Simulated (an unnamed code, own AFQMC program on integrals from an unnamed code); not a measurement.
# ZrSi (triplet): AFQMC on the coupled-cluster ladder, def2-TZVP

How near does AFQMC come to the top of the ladder for ZrSi (triplet)?

Program: unnamed code, Gaussian basis, and an in-house AFQMC program on its integrals; all values are calculated. Level of theory: def2-TZVP, frozen cores. These are calculated values, not measurements.

The runs, in order: PBE (unrestricted); r2SCAN (unrestricted); PBE0 (unrestricted); B3LYP (unrestricted); CCSD(T) on UHF; wB97M-V (unrestricted); CCSDT(Q) on UHF; B2PLYP (unrestricted); Phaseless AFQMC, single-determinant trial on UHF; Free-projection AFQMC, CISD trial on UHF.

10 further runs of the same task are left out: 2 that didn't finish, 8 set aside as unsound or not needed.

## Step 1: What is computed

The geometry is a PBE0/def2-TZVP stationary point (not a proven minimum). No spin-orbit coupling is included. Elements past krypton take def2 core potentials.

2 atoms, charge 0, spin multiplicity 3.

Atoms are counted from 1 here; the program's logs count them from 0.

Bond lengths: Zr1–Si2 2.390 Å.

## Step 2: PBE (unrestricted)

in.yaml

```yaml
crystal:
  periodic: [false, false, false]
  atoms:
    - {symbol: Zr, position_ang: [0.000000, 0.000000, 0.000000]}
    - {symbol: Si, position_ang: [0.000000, 0.000000, 2.390400]}
basis:
  gaussian: {orbitals: def2-TZVP}
magnetization: {spin_polarized: true, initial_magnetization: 2}
hamiltonian: {xc: {name: PBE}}
output: {orbitals: {seedname: orbitals}}
```

Launch:

```sh
$ dft run in.yaml --threads 1 --pin off --events-out ev --progress --plain --max-ram 8192MiB --backend cpu
```

The program printed:

```text
Functional definition: PBE
  name "PBE"
  cite "Perdew, Burke & Ernzerhof, Phys. Rev. Lett. 77, 3865 (1996) doi:10.1103/PhysRevLett.77.3865"
  parent pbe
  parameter kappa = 0.804
  parameter beta = 0.06672455060314922
  exchange = pbe_x(kappa = kappa, mu = beta*pi^2/3)
  correlation = pbe_c(beta = beta)
573 factors; their error is unknown
mean field evaluation 1: about -9145.6179 eV, gradient 2.2e1 eV
mean field evaluation 2: about -9115.7309 eV, gradient 5.2e1 eV
mean field evaluation 4: about -9149.3898 eV, gradient 3.9e0 eV
mean field evaluation 8: about -9149.6239 eV, gradient 1.0e0 eV
mean field evaluation 16: about -9149.6263 eV, gradient 3.2e-3 eV
mean field evaluation 32: about -9149.0249 eV, gradient 5.1e0 eV
mean field evaluation 64: about -9149.4058 eV, gradient 8.2e-5 eV
mean field evaluation 96: about -9149.0695 eV, gradient 5.0e0 eV
mean field evaluation 128: about -9149.0939 eV, gradient 4.1e0 eV
mean field evaluation 160: about -9149.4024 eV, gradient 3.0e-1 eV
mean field -9149.62629550 eV, -336.2425645203 hartree, gradient 7.1e-6 eV, S^2 2.104263; 10 other end points of the search recorded, 0 dependent functions left out
reference -9149.62632748 eV, -336.2425656955 hartree; 14, 12 occupied and 63, 65 virtual orbitals, 573 factors
Total energy: -9149.62632748 eV, -336.2425656955 hartree
```

Wall time 25 s (1 thread of AMD EPYC 7R13 (Zen 3), shared host); peak memory 0.71 GiB.

From the report: ⟨S²⟩ of the determinant 2.104 (pure triplet: 2.00).

## Step 3: r2SCAN (unrestricted)

in.yaml, as its differences from that of step 2:

```diff
@@ -8,3 +8,2 @@
 magnetization: {spin_polarized: true, initial_magnetization: 2}
-hamiltonian: {xc: {name: PBE}}
-output: {orbitals: {seedname: orbitals}}
+hamiltonian: {xc: {name: r2SCAN}}
```

Launched as before.

The program printed:

```text
Functional definition: r2SCAN
  name "r2SCAN"
  cite "Furness, Kaplan, Ning, Perdew & Sun, J. Phys. Chem. Lett. 11, 8208 (2020) doi:10.1021/acs.jpclett.0c02405"
  cite "Furness, Kaplan, Ning, Perdew & Sun, J. Phys. Chem. Lett. 11, 9248 (2020) doi:10.1021/acs.jpclett.0c03077"
  parent r2scan
  parameter k0 = 0.174
  parameter k1 = 0.065
  parameter a1 = 4.9479
  exchange = r2scan_x(k0 = k0, k1 = k1, a1 = a1)
  correlation = r2scan_c
573 factors; their error is unknown
mean field evaluation 1: about -9149.1514 eV, gradient 2.1e1 eV
mean field evaluation 2: about -9124.0850 eV, gradient 5.1e1 eV
mean field evaluation 4: about -9152.6055 eV, gradient 2.3e0 eV
mean field evaluation 8: about -9152.8394 eV, gradient 1.0e0 eV
mean field evaluation 16: about -9152.8491 eV, gradient 3.0e-2 eV
mean field evaluation 32: about -9152.8457 eV, gradient 6.3e-1 eV
mean field evaluation 64: about -9152.8492 eV, gradient 1.0e-6 eV
mean field evaluation 96: about -9152.5298 eV, gradient 7.4e-1 eV
mean field evaluation 128: about -9152.6472 eV, gradient 4.3e-1 eV
mean field evaluation 160: about -9152.4964 eV, gradient 5.1e-1 eV
mean field evaluation 192: about -9152.2000 eV, gradient 4.9e0 eV
mean field evaluation 224: about -9152.5269 eV, gradient 3.9e0 eV
mean field evaluation 256: about -9152.7207 eV, gradient 1.3e0 eV
mean field -9152.85111277 eV, -336.3610743691 hartree, gradient 8.0e-6 eV, S^2 2.331526; 15 other end points of the search recorded, 0 dependent functions left out
reference -9152.85113697 eV, -336.3610752582 hartree; 14, 12 occupied and 63, 65 virtual orbitals, 573 factors
Total energy: -9152.85113697 eV, -336.3610752582 hartree
```

Run time: 79 s. Hardware: 1 thread of AMD EPYC 7R13 (Zen 3), shared host; peak memory 0.71 GiB.

From the report: ⟨S²⟩ of the determinant 2.332 (pure triplet: 2.00).

## Step 4: PBE0 (unrestricted)

in.yaml, as its differences from that of step 3:

```diff
@@ -8,2 +8,3 @@
 magnetization: {spin_polarized: true, initial_magnetization: 2}
-hamiltonian: {xc: {name: r2SCAN}}
+hamiltonian: {xc: {name: PBE0}}
+output: {orbitals: {seedname: orbitals}}
```

The command is unchanged.

The program printed:

```text
Functional definition: PBE0
  name "PBE0"
  cite "Adamo & Barone, J. Chem. Phys. 110, 6158 (1999) doi:10.1063/1.478522"
  cite "Perdew, Burke & Ernzerhof, Phys. Rev. Lett. 77, 3865 (1996) doi:10.1103/PhysRevLett.77.3865"
  parent pbe
  parameter a = 0.25
  parameter kappa = 0.804
  parameter beta = 0.06672455060314922
  exchange = (1 - a)*pbe_x(kappa = kappa, mu = beta*pi^2/3) + a*exact_x
  correlation = pbe_c(beta = beta)
667 factors; their error is unknown
mean field evaluation 1: about -9146.0086 eV, gradient 2.1e1 eV
mean field evaluation 2: about -9126.4094 eV, gradient 5.1e1 eV
mean field evaluation 4: about -9148.9953 eV, gradient 5.6e0 eV
mean field evaluation 8: about -9149.2947 eV, gradient 2.7e-1 eV
mean field evaluation 16: about -9149.3665 eV, gradient 1.6e-2 eV
mean field evaluation 32: about -9149.3666 eV, gradient 8.6e-5 eV
mean field -9149.36660622 eV, -336.2330211151 hartree, gradient 4.5e-6 eV, S^2 2.116282; 4 other end points of the search recorded, 0 dependent functions left out
reference -9149.36663010 eV, -336.2330219927 hartree; 14, 12 occupied and 63, 65 virtual orbitals, 667 factors
Total energy: -9149.36663010 eV, -336.2330219927 hartree
```

Run time: 10 s. Hardware: 1 thread of AMD EPYC 7R13 (Zen 3), shared host; peak memory 0.71 GiB.

From the report: ⟨S²⟩ of the determinant 2.116 (pure triplet: 2.00).

## Step 5: B3LYP (unrestricted)

in.yaml, as its differences from that of step 4:

```diff
@@ -8,3 +8,2 @@
 magnetization: {spin_polarized: true, initial_magnetization: 2}
-hamiltonian: {xc: {name: PBE0}}
-output: {orbitals: {seedname: orbitals}}
+hamiltonian: {xc: {name: B3LYP}}
```

Same command.

The program printed:

```text
Functional definition: B3LYP
  name "B3LYP"
  cite "Stephens, Devlin, Chabalowski & Frisch, J. Phys. Chem. 98, 11623 (1994) doi:10.1021/j100096a001"
  cite "Becke, Phys. Rev. A 38, 3098 (1988) doi:10.1103/PhysRevA.38.3098"
  cite "Lee, Yang & Parr, Phys. Rev. B 37, 785 (1988) doi:10.1103/PhysRevB.37.785"
  cite "Vosko, Wilk & Nusair, Can. J. Phys. 58, 1200 (1980) doi:10.1139/p80-159"
  parameter a0 = 0.2
  parameter ax = 0.72
  parameter ac = 0.81
  exchange = (1 - a0 - ax)*slater_x + ax*b88_x + a0*exact_x
  correlation = (1 - ac)*vwn_rpa_c + ac*lyp_c
616 factors; their error is unknown
mean field evaluation 1: about -9150.5344 eV, gradient 2.1e1 eV
mean field evaluation 2: about -9128.5716 eV, gradient 5.2e1 eV
mean field evaluation 4: about -9153.6682 eV, gradient 5.8e0 eV
mean field evaluation 8: about -9153.9657 eV, gradient 1.9e-1 eV
mean field evaluation 16: about -9154.0155 eV, gradient 6.2e-3 eV
mean field evaluation 32: about -9154.0155 eV, gradient 4.2e-5 eV
mean field evaluation 64: about -9153.7781 eV, gradient 3.8e-1 eV
mean field -9154.01547818 eV, -336.4038640087 hartree, gradient 6.4e-6 eV, S^2 2.085190; 9 other end points of the search recorded, 0 dependent functions left out
reference -9154.01565164 eV, -336.4038703833 hartree; 14, 12 occupied and 63, 65 virtual orbitals, 616 factors
Total energy: -9154.01565164 eV, -336.4038703833 hartree
```

Wall time 17 s (1 thread of AMD EPYC 7R13 (Zen 3), shared host); peak memory 0.71 GiB.

From the report: ⟨S²⟩ of the determinant 2.085 (pure triplet: 2.00).

## Step 6: CCSD(T) on UHF

in.yaml, as its differences from that of step 5:

```diff
@@ -8,2 +8,2 @@
 magnetization: {spin_polarized: true, initial_magnetization: 2}
-hamiltonian: {xc: {name: B3LYP}}
+correlation: {method: ccsd_t, electrons: outside_noble_gas, hamiltonian_folder: ham}
```

Launch:

```sh
$ dft run in.yaml --threads 1 --pin off --events-out ev --progress --plain --max-ram 24576MiB --backend cuda --devices 0, --max-vram 18GiB
```

The program printed:

```text
Functional definition: HF
  name "HF"
  cite "Fock, Z. Phys. 61, 126 (1930) doi:10.1007/BF01340294"
  parent pbe
  exchange = exact_x
  correlation = 0
584 factors; integrals over basis functions are off by at most 1.1e-3 eV
mean field evaluation 1: about -9119.5528 eV, gradient 2.0e1 eV
mean field evaluation 2: about -9119.6980 eV, gradient 2.0e1 eV
mean field evaluation 4: about -9123.4562 eV, gradient 2.8e0 eV
mean field evaluation 8: about -9123.9720 eV, gradient 1.1e0 eV
mean field evaluation 16: about -9124.6492 eV, gradient 8.4e-3 eV
mean field evaluation 32: about -9101.2270 eV, gradient 8.4e1 eV
mean field evaluation 64: about -9124.6230 eV, gradient 1.1e-5 eV
mean field evaluation 96: about -9124.6992 eV, gradient 3.2e-1 eV
mean field evaluation 128: about -9124.6230 eV, gradient 5.2e-3 eV
mean field evaluation 160: about -9124.6230 eV, gradient 8.6e-5 eV
mean field evaluation 192: about -9124.2518 eV, gradient 7.6e-1 eV
mean field evaluation 224: about -9123.0771 eV, gradient 3.8e-1 eV
mean field evaluation 256: about -9123.7518 eV, gradient 8.5e-1 eV
mean field evaluation 288: about -9123.4403 eV, gradient 1.4e0 eV
mean field evaluation 320: about -9124.2966 eV, gradient 4.3e0 eV
mean field evaluation 352: about -9124.7041 eV, gradient 4.1e-2 eV
mean field evaluation 384: about -9123.8279 eV, gradient 5.3e-1 eV
mean field evaluation 416: about -9124.0934 eV, gradient 2.9e-1 eV
mean field evaluation 448: about -9124.6475 eV, gradient 4.3e-2 eV
mean field evaluation 480: about -9124.6492 eV, gradient 2.0e-6 eV
mean field evaluation 512: about -9124.6077 eV, gradient 6.4e-5 eV
mean field evaluation 544: about -9124.4366 eV, gradient 2.9e0 eV
mean field evaluation 576: about -9124.2610 eV, gradient 2.1e-4 eV
mean field evaluation 608: about -9124.6822 eV, gradient 1.1e0 eV
mean field evaluation 640: about -9124.6855 eV, gradient 1.1e0 eV
mean field evaluation 672: about -9124.7028 eV, gradient 4.5e-2 eV
mean field evaluation 704: about -9124.6771 eV, gradient 1.6e-1 eV
mean field evaluation 736: about -9124.7040 eV, gradient 1.7e-2 eV
mean field evaluation 768: about -9123.7765 eV, gradient 1.7e0 eV
mean field evaluation 800: about -9124.0742 eV, gradient 1.6e0 eV
mean field evaluation 832: about -9124.4741 eV, gradient 9.1e-2 eV
mean field evaluation 864: about -9124.7000 eV, gradient 1.6e-1 eV
mean field evaluation 896: about -9121.4767 eV, gradient 1.2e1 eV
mean field evaluation 928: about -9121.7684 eV, gradient 7.9e0 eV
mean field evaluation 960: about -9124.5266 eV, gradient 1.2e-1 eV
mean field evaluation 992: about -9124.6248 eV, gradient 3.4e-1 eV
mean field evaluation 1024: about -9123.9005 eV, gradient 6.3e-1 eV
mean field evaluation 1056: about -9123.9878 eV, gradient 3.6e-1 eV
mean field evaluation 1088: about -9123.9478 eV, gradient 5.8e-1 eV
mean field evaluation 1120: about -9123.4128 eV, gradient 7.8e-1 eV
mean field evaluation 1152: about -9123.8727 eV, gradient 1.4e-1 eV
mean field evaluation 1184: about -9124.6142 eV, gradient 1.2e0 eV
mean field evaluation 1216: about -9124.6193 eV, gradient 6.9e-1 eV
mean field evaluation 1248: about -9123.9844 eV, gradient 8.0e-1 eV
mean field evaluation 1280: about -9123.9018 eV, gradient 8.1e-1 eV
mean field evaluation 1312: about -9124.0133 eV, gradient 1.3e0 eV
mean field evaluation 1344: about -9124.2643 eV, gradient 6.0e-3 eV
mean field evaluation 1376: about -9123.6180 eV, gradient 1.1e0 eV
mean field evaluation 1408: about -9124.0300 eV, gradient 6.2e-1 eV
mean field evaluation 1440: about -9124.1307 eV, gradient 1.7e-1 eV
mean field evaluation 1472: about -9124.1756 eV, gradient 1.1e0 eV
mean field evaluation 1504: about -9124.1915 eV, gradient 7.7e-1 eV
mean field evaluation 1536: about -9123.8791 eV, gradient 1.8e0 eV
mean field evaluation 1568: about -9124.5120 eV, gradient 1.4e-3 eV
mean field evaluation 1600: about -9123.4931 eV, gradient 1.8e0 eV
mean field evaluation 1632: about -9124.0599 eV, gradient 1.6e0 eV
mean field evaluation 1664: about -9124.0500 eV, gradient 2.1e0 eV
mean field evaluation 1696: about -9124.0726 eV, gradient 2.6e-2 eV
mean field evaluation 1728: about -9124.4892 eV, gradient 4.9e-1 eV
mean field evaluation 1760: about -9124.6953 eV, gradient 7.3e-2 eV
mean field evaluation 1792: about -9124.3251 eV, gradient 1.4e0 eV
mean field evaluation 1824: about -9122.0029 eV, gradient 1.0e1 eV
mean field evaluation 1856: about -9122.4458 eV, gradient 9.0e0 eV
mean field evaluation 1888: about -9120.9879 eV, gradient 1.2e1 eV
mean field evaluation 1920: about -9121.6187 eV, gradient 7.9e0 eV
mean field evaluation 1952: about -9121.5042 eV, gradient 9.8e0 eV
mean field evaluation 1984: about -9122.5031 eV, gradient 9.6e0 eV
mean field evaluation 2016: about -9120.1381 eV, gradient 1.1e1 eV
mean field evaluation 2048: about -9120.2517 eV, gradient 1.3e1 eV
mean field evaluation 2080: about -9122.7673 eV, gradient 1.1e1 eV
mean field evaluation 2112: about -9121.8958 eV, gradient 9.2e0 eV
mean field evaluation 2144: about -9124.1495 eV, gradient 5.7e-1 eV
mean field -9124.70417641 eV, -335.3266935363 hartree, gradient 2.2e-6 eV, S^2 3.613726; 44 other end points of the search recorded, 0 dependent functions left out
determinant -9124.70417641 eV, -335.3266935363 hartree, with singles and doubles -9128.80036540 eV, -335.4772257055 hartree
determinant -9124.69704975 eV, -335.3264316367 hartree, with singles and doubles -9128.80592476 eV, -335.4774300080 hartree
determinant -9124.64922579 eV, -335.3246741384 hartree, with singles and doubles -9129.11320275 eV, -335.4887222660 hartree
determinant -9124.62303475 eV, -335.3237116353 hartree, with singles and doubles -9128.83161773 eV, -335.4783742073 hartree
determinant -9124.60771459 eV, -335.3231486300 hartree, with singles and doubles -9128.95776517 eV, -335.4830100400 hartree
determinant -9124.55718049 eV, -335.3212915359 hartree, with singles and doubles -9128.60486042 eV, -335.4700410299 hartree
determinant -9124.51196479 eV, -335.3196298898 hartree, with singles and doubles -9129.07557828 eV, -335.4873395922 hartree
determinant -9124.49462734 eV, -335.3189927500 hartree, with singles and doubles -9128.51941325 eV, -335.4669009042 hartree
determinant -9124.47394852 eV, -335.3182328176 hartree, with singles and doubles -9128.42121169 eV, -335.4632920633 hartree
determinant -9124.26452430 eV, -335.3105366195 hartree, with singles and doubles -9128.68022019 eV, -335.4728104504 hartree
determinant -9124.26098042 eV, -335.3104063843 hartree, with singles and doubles -9128.80618670 eV, -335.4774396342 hartree
determinant -9124.22067816 eV, -335.3089253033 hartree, with singles and doubles -9128.88272141 eV, -335.4802522327 hartree
determinant -9124.07286929 eV, -335.3034934279 hartree, with singles and doubles -9128.41429105 eV, -335.4630377345 hartree
determinant -9124.07263354 eV, -335.3034847639 hartree, with singles and doubles -9128.41326867 eV, -335.4630001628 hartree
determinant -9123.87339566 eV, -335.2961629072 hartree, with singles and doubles -9127.55545609 eV, -335.4314761322 hartree
determinant -9123.83298715 eV, -335.2946779215 hartree, with singles and doubles -9128.90679054 eV, -335.4811367570 hartree
determinant -9123.52930818 eV, -335.2835179255 hartree, with singles and doubles -9127.33772496 eV, -335.4234746604 hartree
determinant -9124.70417641 eV, -335.3266935363 hartree, with singles and doubles -9128.96373346 eV, -335.4832293707 hartree
determinant -9124.69704975 eV, -335.3264316367 hartree, with singles and doubles -9128.96232700 eV, -335.4831776843 hartree
determinant -9124.64922579 eV, -335.3246741384 hartree, with singles and doubles -9129.18113779 eV, -335.4912188327 hartree
determinant -9124.62303475 eV, -335.3237116353 hartree, with singles and doubles -9128.97665227 eV, -335.4837041282 hartree
determinant -9124.60771459 eV, -335.3231486300 hartree, with singles and doubles -9128.97646677 eV, -335.4836973112 hartree
determinant -9124.55718049 eV, -335.3212915359 hartree, with singles and doubles -9128.65025820 eV, -335.4717093676 hartree
determinant -9124.51196479 eV, -335.3196298898 hartree, with singles and doubles -9129.16697224 eV, -335.4906982581 hartree
determinant -9124.26452430 eV, -335.3105366195 hartree, with singles and doubles -9128.76442581 eV, -335.4759049496 hartree
determinant -9124.26098042 eV, -335.3104063843 hartree, with singles and doubles -9128.92198908 eV, -335.4816952931 hartree
determinant -9124.22067816 eV, -335.3089253033 hartree, with singles and doubles -9128.95951287 eV, -335.4830742669 hartree
determinant -9123.83298715 eV, -335.2946779215 hartree, with singles and doubles -9129.11024092 eV, -335.4886134206 hartree
9 core orbitals not correlated: weight in the atoms' cores, before any rotation towards them, 0.997 or more for the frozen orbitals, at most 0.002 for the correlated occupied ones
reference -9124.64922579 eV, -335.3246741384 hartree; 5, 3 occupied and 63, 65 virtual orbitals, 584 factors
second order -3.34659410 eV of doubles, -0.00000000 eV of singles
cycle   1  -4.53191180 eV  change    2.1e-7 eV  update   5.0e-6
perturbative correction -0.40988617 eV, -0.0150630391 hartree
Total energy: -9129.59102376 eV, -335.5062818642 hartree
```

Run time: 2.8 min. Hardware: 1 × NVIDIA H100 80GB HBM3 with 1 thread of AMD EPYC 7R13 (Zen 3), shared host; peak host memory 0.81 GiB.

From the report: ⟨S²⟩ of the determinant 3.438 (pure triplet: 2.00); correlation -4.9418 eV; T1 0.140; largest double amplitude 0.12. The determinant is far from a pure spin state, so its energy mixes those of several spin states (harmless only where they are near-degenerate, as at dissociation).

This run also writes the integrals to the folder ham.

## Step 7: wB97M-V (unrestricted)

in.yaml, as its differences from that of step 6:

```diff
@@ -8,2 +8,3 @@
 magnetization: {spin_polarized: true, initial_magnetization: 2}
-correlation: {method: ccsd_t, electrons: outside_noble_gas, hamiltonian_folder: ham}
+hamiltonian: {xc: {name: wB97M-V}}
+output: {orbitals: {seedname: orbitals}}
```

Launch:

```sh
$ dft run in.yaml --threads 1 --pin off --events-out ev --progress --plain --max-ram 8192MiB --backend cpu
```

The program printed:

```text
Functional definition: wB97M-V
  name "wB97M-V"
  cite "Mardirossian & Head-Gordon, J. Chem. Phys. 144, 214110 (2016) doi:10.1063/1.4952647"
  cite "Becke, J. Chem. Phys. 107, 8554 (1997) doi:10.1063/1.475007"
  cite "Vydrov & Van Voorhis, J. Chem. Phys. 133, 244103 (2010) doi:10.1063/1.3521275"
  # Of w^i u^j: cxij and so on, Table III.
  parameter omega = 0.3/bohr
  parameter cx = 0.15
  parameter cx01 = 1.007
  parameter cx10 = 0.259
  parameter css00 = 0.443
  parameter css04 = -1.437
  parameter css10 = -4.535
  parameter css20 = -3.390
  parameter css43 = 4.278
  parameter cos00 = 1.000
  parameter cos10 = 1.358
  parameter cos20 = 2.924
  parameter cos21 = -8.812
  parameter cos60 = -1.390
  parameter cos61 = 9.142
  parameter b = 6.0
  parameter c = 0.01
  gx(w, u) = 1 - cx + cx01*u + cx10*w
  gss(w, u) = css00 + css04*u^4 + css10*w + css20*w^2 + css43*w^4*u^3
  gos(w, u) = cos00 + cos10*w + (cos20 + cos21*u)*w^2 + (cos60 + cos61*u)*w^6
  exchange = spin_sum(e_x_unif_sr(omega)*gx(b97_w, b97_u_x)) + cx*exact_x_sr(omega) + exact_x_lr(omega)
  correlation = spin_sum(e_c_pw_mod_same_spin*gss(b97_w, b97_u_same))
      + integral(e_c_pw_mod_opposite_spin*gos(b97_w_opposite, b97_u_opposite)) + vv10(b, c)
604 factors; their error is unknown
148 factors; integrals over basis functions are off by at most 1.1e-4 eV
mean field evaluation 1: about -9147.2014 eV, gradient 1.8e1 eV
mean field evaluation 2: about -9143.2074 eV, gradient 3.1e1 eV
mean field evaluation 4: about -9149.7953 eV, gradient 1.3e0 eV
mean field evaluation 8: about -9149.8645 eV, gradient 2.7e-1 eV
mean field evaluation 16: about -9149.9241 eV, gradient 2.2e-2 eV
mean field evaluation 32: about -9149.9242 eV, gradient 3.0e-4 eV
mean field evaluation 64: about -9149.2972 eV, gradient 3.9e0 eV
mean field -9149.92423714 eV, -336.2535136736 hartree, gradient 9.6e-6 eV, S^2 2.069686; 5 other end points of the search recorded, 0 dependent functions left out
reference -9149.92427308 eV, -336.2535149944 hartree; 14, 12 occupied and 63, 65 virtual orbitals, 604 factors
Total energy: -9149.92427308 eV, -336.2535149944 hartree
```

It took 44 s on 1 thread of AMD EPYC 7R13 (Zen 3), shared host; peak memory 0.71 GiB.

From the report: ⟨S²⟩ of the determinant 2.070 (pure triplet: 2.00).

(Continued in part 2 of 2.)
